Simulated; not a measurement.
# Mn3ZnC (Pm-3m): the volume at zero pressure, part 2 of 2

Where does the pressure of Mn3ZnC (Pm-3m) vanish?

DFT PBE, scalar-relativistic, plane waves, PAW. Earlier steps stand in the parts before.

## (4) Volume adjusted, run 3

Contents of input.yaml:

```yaml
crystal:
  lattice:
    - [3.8661404652, 0.0, 0.0]
    - [0.0, 3.8661404652, 0.0]
    - [0.0, 0.0, 3.8661404652]
  atoms:
    - { symbol: Mn, position: [0.0, 0.5, 0.5], spin: 2.31 }
    - { symbol: Mn, position: [0.5, 0.5, 0.0], spin: 2.31 }
    - { symbol: Mn, position: [0.5, 0.0, 0.5], spin: 2.31 }
    - { symbol: Zn, position: [0.0, 0.0, 0.0] }
    - { symbol: C, position: [0.5, 0.5, 0.5] }
basis:
  ecutwfc: 420
  ecutrho_ratio: 4
kpoints:
  mp_grid: { grid: [10, 10, 10] }
hamiltonian:
  xc: pbe
scf:
  occupations: { method: gaussian, width: 0.05 }
output:
  forces: true
  stress: true
  eigenvalues: true
  populations: true
magnetization:
  spin_polarized: true
```

Run with:

```bash
dft run input.yaml --threads 2 --pin off --max-ram 5120MiB --backend cpu --events-out ev --progress --plain --runs-dir out
```

The log of the run:

```text
Warning: RAYON_NUM_THREADS=2 ignored (pool sized by the plan → 2); use --threads N
Engine: dft, aarch64-unknown-linux-gnu
Pseudopotentials: kind: paw
Pseudopotential: Mn, paw, valence charge 15, recommended cutoff 420 eV (normal), Mn.paw
Pseudopotential: Zn, paw, valence charge 12, recommended cutoff 420 eV (normal), Zn.paw
Pseudopotential: C, paw, valence charge 4, recommended cutoff 420 eV (normal), C.paw
Functional definition: PBE
  parameter kappa = 0.804
  parameter beta = 0.06672455060314922
  exchange = pbe_x(kappa = kappa, mu = beta*pi^2/3)
  correlation = pbe_c(beta = beta)
Crystal: 5 atoms, lattice volume = 57.787 Å³
Basis set: ecut = 420 eV, 1141 PW (Γ), exchange–correlation on 54×54×54 points (8 copies of the dense FFT grid, shifted against one another)
Bands: 41, of which v1, the nominal top of the filled ones, is band 31 counted from 1 (30 counted from 0)
Symmetry: 48 space group operations
Space group: Pm-3m (ITA 221), of the structure as read, at distance tolerance 3.9e-5 Å
Magnetic group: BNS 221.92 (UNI 1594), of the structure as read, at distance tolerance 3.9e-5 Å
k-points: 56 of 1000
Non-local potential: Mn, projectors of the file, l = 0: 3, l = 1: 2, l = 2: 3, l = 3: 1
Non-local potential: Zn, projectors of the file, l = 0: 2, l = 1: 2, l = 2: 3, l = 3: 1
Non-local potential: C, projectors of the file, l = 0: 2, l = 1: 2, l = 2: 1
PAW form: soft (Blöchl's): semilocal exchange-correlation on the pseudo side does not see the compensation charge
PAW one-centre angular grid: Mn, 590 points (default); XC on 64 Gauss nodes
PAW one-centre angular grid: Zn, 590 points (default); XC on 64 Gauss nodes
PAW one-centre angular grid: C, 110 points (default); XC on 64 Gauss nodes
Initial density: superposition of atomic densities (chi_scale 0.1, normalization cell, long waves kept (reshape's long-wave potential 0.01 eV rms))
Starting moments: Σ|m| = 6.93 μB on 3 of 5 sites
Initial wavefunctions: pseudopotential atomic-orbital guess
Functional: x = pbe(κ = 0.804, μ = 0.2195149727645171), c = pbe(β = 0.06672455060314922)
SCF iter   1: F=—  HF=-15266.893341 eV  |F-HF|=—  |Δ(HF+E_count)|=         —  Δρ=7.09e-2 (↑7.09e-2 ↓4.94e-2)  dr2=7.61e0  dr2_m=6.36e-1  M=5.433 μB ∫|m|=5.788 μB  β_m=0.30  ethr=3.10e-3  ⟨swp⟩=5.8  Hψ=15206  notcnv=0  defer=16
Mixer restart at iter 1: flushing history
preconditioner: auto → Kerker (q_TF=auto, 2.753 Å⁻¹)  [metal: Δε(μ)=0.001 eV  Ē_g=7.484 eV  σ=0.050 eV  W_gap=0.01  n_scr=18 (ndim 8)  ℏωp=29.7 eV  f_vac=0.000  D(μ)=5.95/eV (n_scr^D=80)]
spin=Collinear: Kerker preconditioning applied to the charge; magnetization (m = ρ↑ − ρ↓) channel mixes plain (no charge-response kernel on spin).
SCF iter   2: F=—  HF=-15264.887214 eV  |F-HF|=—  |Δ(HF+E_count)|=    2.01e0  Δρ=4.27e-2 (↑4.27e-2 ↓3.96e-2)  dr2=2.26e0  dr2_m=6.32e-1  M=6.901 μB ∫|m|=7.389 μB  β_m=0.34  ethr=3.10e-3  ⟨swp⟩=3.0  Hψ=8396  notcnv=0  defer=292
SCF iter   3: F=—  HF=-15265.417762 eV  |F-HF|=—  |Δ(HF+E_count)|=   5.31e-1  Δρ=3.69e-2 (↑3.69e-2 ↓2.40e-2)  dr2=1.15e0  dr2_m=3.83e-1  M=6.979 μB ∫|m|=7.549 μB  β_m=0.64  ethr=3.10e-3  ⟨swp⟩=2.0  Hψ=6210  notcnv=0  defer=281
SCF iter   4: F=—  HF=-15266.613404 eV  |F-HF|=—  |Δ(HF+E_count)|=    1.20e0  Δρ=1.81e-2 (↑1.81e-2 ↓8.26e-3)  dr2=3.02e-1  dr2_m=6.90e-2  M=6.982 μB ∫|m|=7.689 μB  β_m=0.83  ethr=1.88e-3  ⟨swp⟩=3.0  Hψ=7383  notcnv=0  defer=276
SCF iter   5: F=—  HF=-15266.623086 eV  |F-HF|=—  |Δ(HF+E_count)|=   9.68e-3  Δρ=6.20e-3 (↑6.20e-3 ↓3.93e-3)  dr2=2.39e-2  dr2_m=9.50e-3  M=6.987 μB ∫|m|=7.765 μB  β_m=0.86  ethr=4.95e-4  ⟨swp⟩=2.9  Hψ=7932  notcnv=0  defer=284
SCF iter   6: F=—  HF=-15266.624427 eV  |F-HF|=—  |Δ(HF+E_count)|=         —  Δρ=4.01e-3 (↑3.15e-3 ↓4.01e-3)  dr2=2.00e-2  dr2_m=2.92e-4  M=6.958 μB ∫|m|=7.730 μB  β_m=0.86  ethr=3.93e-5  ⟨swp⟩=2.3  Hψ=8420  notcnv=0  defer=284
Mixer restart at iter 6: flushing history
SCF iter   7: F=—  HF=-15266.632433 eV  |F-HF|=—  |Δ(HF+E_count)|=   8.01e-3  Δρ=4.13e-3 (↑4.13e-3 ↓1.72e-3)  dr2=6.48e-3  dr2_m=2.35e-3  M=6.993 μB ∫|m|=7.782 μB  β_m=0.71  ethr=3.27e-5  ⟨swp⟩=2.6  Hψ=8814  notcnv=0  defer=284
SCF iter   8: F=—  HF=-15266.627544 eV  |F-HF|=—  |Δ(HF+E_count)|=   4.89e-3  Δρ=1.02e-3 (↑4.07e-4 ↓1.02e-3)  dr2=7.97e-4  dr2_m=9.02e-5  M=6.979 μB ∫|m|=7.762 μB  β_m=0.77  ethr=1.06e-5  ⟨swp⟩=2.0  Hψ=8941  notcnv=0  defer=280
SCF iter   9: F=—  HF=-15266.627590 eV  |F-HF|=—  |Δ(HF+E_count)|=   4.67e-5  Δρ=3.90e-4 (↑2.98e-4 ↓3.90e-4)  dr2=1.86e-4  dr2_m=3.99e-6  M=6.983 μB ∫|m|=7.769 μB  β_m=0.63  ethr=1.31e-6  ⟨swp⟩=2.0  Hψ=6617  notcnv=0  defer=280
SCF iter  10: F=—  HF=-15266.627484 eV  |F-HF|=—  |Δ(HF+E_count)|=   1.07e-4  Δρ=2.60e-4 (↑2.60e-4 ↓1.00e-4)  dr2=3.36e-5  dr2_m=5.52e-6  M=6.984 μB ∫|m|=7.771 μB  β_m=0.81  ethr=3.06e-7  ⟨swp⟩=2.0  Hψ=6598  notcnv=0  defer=280
SCF iter  11: F=—  HF=-15266.627381 eV  |F-HF|=—  |Δ(HF+E_count)|=   1.03e-4  Δρ=6.51e-5 (↑6.51e-5 ↓1.50e-5)  dr2=1.86e-6  dr2_m=5.33e-7  M=6.984 μB ∫|m|=7.771 μB  β_m=0.89  ethr=5.52e-8  ⟨swp⟩=2.0  Hψ=7010  notcnv=0  defer=280
SCF iter  12: F=—  HF=-15266.627380 eV  |F-HF|=—  |Δ(HF+E_count)|=   6.35e-7  Δρ=7.68e-6 (↑6.49e-6 ↓7.68e-6)  dr2=1.06e-7  dr2_m=4.54e-10  M=6.984 μB ∫|m|=7.771 μB  β_m=0.94  ethr=3.05e-9  ⟨swp⟩=2.2  Hψ=7098  notcnv=0  defer=280
SCF iter  13: F=—  HF=-15266.627380 eV  |F-HF|=—  |Δ(HF+E_count)|=   4.67e-8  Δρ=1.39e-6 (↑1.26e-6 ↓1.39e-6)  dr2=4.61e-9  dr2_m=2.14e-11  M=6.984 μB ∫|m|=7.771 μB  β_m=0.97  ethr=1.73e-10  ⟨swp⟩=2.0  Hψ=6622  notcnv=0  defer=280
SCF iter  14: F=-15266.627380 eV  HF=-15266.627380 eV  |F-HF|=1.66e-10  |Δ(HF+E_count)|=  4.20e-10  Δρ=4.05e-7 (↑4.05e-7 ↓4.04e-7)  dr2=3.72e-10  dr2_m=1.52e-12  M=6.984 μB ∫|m|=7.771 μB  ethr=7.55e-12  ⟨swp⟩=8.3  Hψ=17768  notcnv=0
SCF 1 converged in 14 iterations: F = -15266.627380 eV  dr2 = 3.72e-10
SCF converged after 14 iterations
Magnetization: 6.9837 μB (33.9918 up, 27.0082 down)
Absolute magnetization: 7.7707 μB (∫|ρ↑−ρ↓|, with the PAW one-centre terms)
Spin contamination: 0.1500 ħ² per cell (⟨S²⟩ above its minimum at these occupations)
Per-site moments (μB) at R_I (Å): [(2.100030104363174, 0.7973914709475), (2.1000301043631735, 0.7973914709475), (2.1000301043631744, 0.7973914709475), (-0.07604557578849865, 1.1276818327345863), (-0.17132407650725145, 0.7973914709475)]
Free energy (F): -15266.627380 eV
Harris-Foulkes:  -15266.627380 eV  (|F-HF|=1.66e-10)
Internal energy: -15266.625401 eV  (E = F + TS)
E sigma→0 (E₀):  -15266.626391 eV
Entropy (-TS):   -0.001979 eV (-0.396 meV/atom)
Fermi energy:    15.357517 eV
--- Per-component energies (eV) ---
  E_band       = -562.749927
  E_kinetic    = 1139.561980
  E_local      = -7100.131818  (includes V_loc(G=0)·N_el)
  E_nonlocal   = 1362.222554
  E_hartree    = 2940.479516
  E_xc         = -529.302224
  E_vxc        = -552.155058  (∫ρ·V_xc dr)
  E_paw        = -5823.667683  (= ΣΔE_a)
  E_vpaw       = -1293.205614  (= ΣTr[D̂ρ^β])
  E_aug_tail   = -0.000345  (compensation charges beyond the density's cutoff)
  E_ewald      = -7255.787380
  E_smearing   = -0.001979  (= −TS)
  E_closure    = -0.000000  (closes the sum)
  Σ components = -15266.627380   (vs F -15266.627380, Δ=0.00e0)
--- Forces (eV/Å), atoms counted from 1 ---
  atom   1  Mn     0.00000000     0.00000000    -0.00000000
  atom   2  Mn    -0.00000000    -0.00000000     0.00000000
  atom   3  Mn     0.00000000    -0.00000000    -0.00000000
  atom   4  Zn    -0.00000000     0.00000000     0.00000000
  atom   5  C      0.00000000    -0.00000000     0.00000000
  max |Σ_I F_I| component: 8.89e-29 eV/Å
--- Stress (GPa, compression-positive) ---
        0.000837      -0.000000       0.000000
        0.000000       0.000837       0.000000
        0.000000       0.000000       0.000837
  P = ⅓ Tr σ = 0.0008 GPa (0.008 kbar)
--- Band table (eV; the first three rows and the last of 112) ---
  k-point 0 ↑: bands = ["-65.0490", "-65.0015", "-65.0015", "-33.9078", "-33.9078", "-33.9078", "-33.7367", "-33.7367", "-33.7367", "-33.6949", "-33.6949", "-33.6949", "2.0069", "8.0500", "8.2638", "8.2638", "8.3918", "8.3918", "8.3918", "11.9586", "11.9586", "11.9586", "12.3959", "12.3959", "12.3959", "12.4711", "12.4711", "14.1121", "14.1121", "14.1121", "14.2194", "14.2194", "15.1860", "15.3607", "15.3607", "15.3607", "18.9691", "19.5628", "19.5628", "19.5628", "22.1903"]
  k-point 1 ↑: bands = ["-65.0479", "-65.0025", "-65.0014", "-33.9052", "-33.9052", "-33.9033", "-33.7374", "-33.7374", "-33.7369", "-33.6998", "-33.6966", "-33.6966", "2.0765", "8.1083", "8.2748", "8.2861", "8.3951", "8.3951", "8.3966", "11.8526", "11.8526", "11.8790", "11.9681", "12.4237", "12.4237", "12.5073", "12.5247", "14.0905", "14.1177", "14.1177", "14.2189", "14.3220", "15.1389", "15.3608", "15.4342", "15.4342", "18.8214", "19.5592", "19.6750", "19.6750", "22.2143"]
  k-point 2 ↑: bands = ["-65.0450", "-65.0054", "-65.0014", "-33.8982", "-33.8982", "-33.8904", "-33.7399", "-33.7399", "-33.7374", "-33.7137", "-33.7012", "-33.7012", "2.2710", "8.1835", "8.3034", "8.4039", "8.4039", "8.4093", "8.4190", "11.0388", "11.6468", "11.6468", "11.9942", "12.3554", "12.4318", "12.4318", "12.6799", "14.0330", "14.1169", "14.1169", "14.2162", "14.2604", "15.0019", "15.3611", "15.6473", "15.6473", "18.7038", "19.5379", "19.9698", "19.9698", "22.2910"]
  k-point 55 ↓: bands = ["-62.3829", "-62.3829", "-62.3829", "-31.8073", "-31.4759", "-31.4759", "-31.1035", "-31.1035", "-31.1035", "-30.9222", "-30.9222", "-30.9222", "4.6984", "8.0617", "8.0617", "8.0617", "8.6148", "8.6148", "9.3915", "9.3915", "9.3915", "10.8468", "14.1824", "14.1824", "14.1824", "15.3479", "15.3479", "15.3479", "15.3886", "15.3886", "15.3886", "17.0964", "17.0964", "17.5809", "17.5809", "17.5809", "19.6965", "19.6965", "19.6965", "19.7128", "26.7580"]
--- Löwdin populations: 5 sites ---
  site symbol       q [e]    m [muB]
     0     Mn     14.7031     2.4910
     1     Mn     14.7031     2.4910
     2     Mn     14.7031     2.4910
     3     Zn     11.0810    -0.0305
     4      C      4.8584    -0.2838
  spilling = 0.015593 (of n_electrons = 61.000000)
```

Wall time 15 s (2 threads of Arm Neoverse V2, shared host); peak memory 0.54 GiB.

Read off: volume 11.557 Å³/atom, pressure 0.00 GPa, a metal on this mesh, moments in the atoms' spheres Mn 2.10; Zn -0.08; C -0.17 μB.

## (5) The runs together

```
run  functional  volume (Å³/atom)  pressure (GPa)  energy from the first of its functional (meV/atom)    k mesh
  1         PBE            11.642           -1.30                                                 0.0  10×10×10
  2         PBE            11.541            0.26                                                -0.3  10×10×10
  3         PBE            11.557            0.00                                                -0.3  10×10×10
```

## (6) Outcome

What follows sums up all 2 parts. Changes of volume or cell count from the first structure of part 1.

| quantity | value |
| --- | --- |
| volume | 11.557 Å³/atom |
| pressure | 0.00 GPa |
| conventional cell | a = 3.866 Å, b = 3.866 Å, c = 3.866 Å, α = 90.00°, β = 90.00°, γ = 90.00° |
| gap on the mesh | none (metal) |
| moments in the spheres | Mn 2.10; Zn -0.08; C -0.17 μB |

The volume went from 11.64 to 11.56 Å³/atom (-0.7 %), where 0.00 GPa is left. Only the order of the starting moments is followed; others weren't tried in this session.
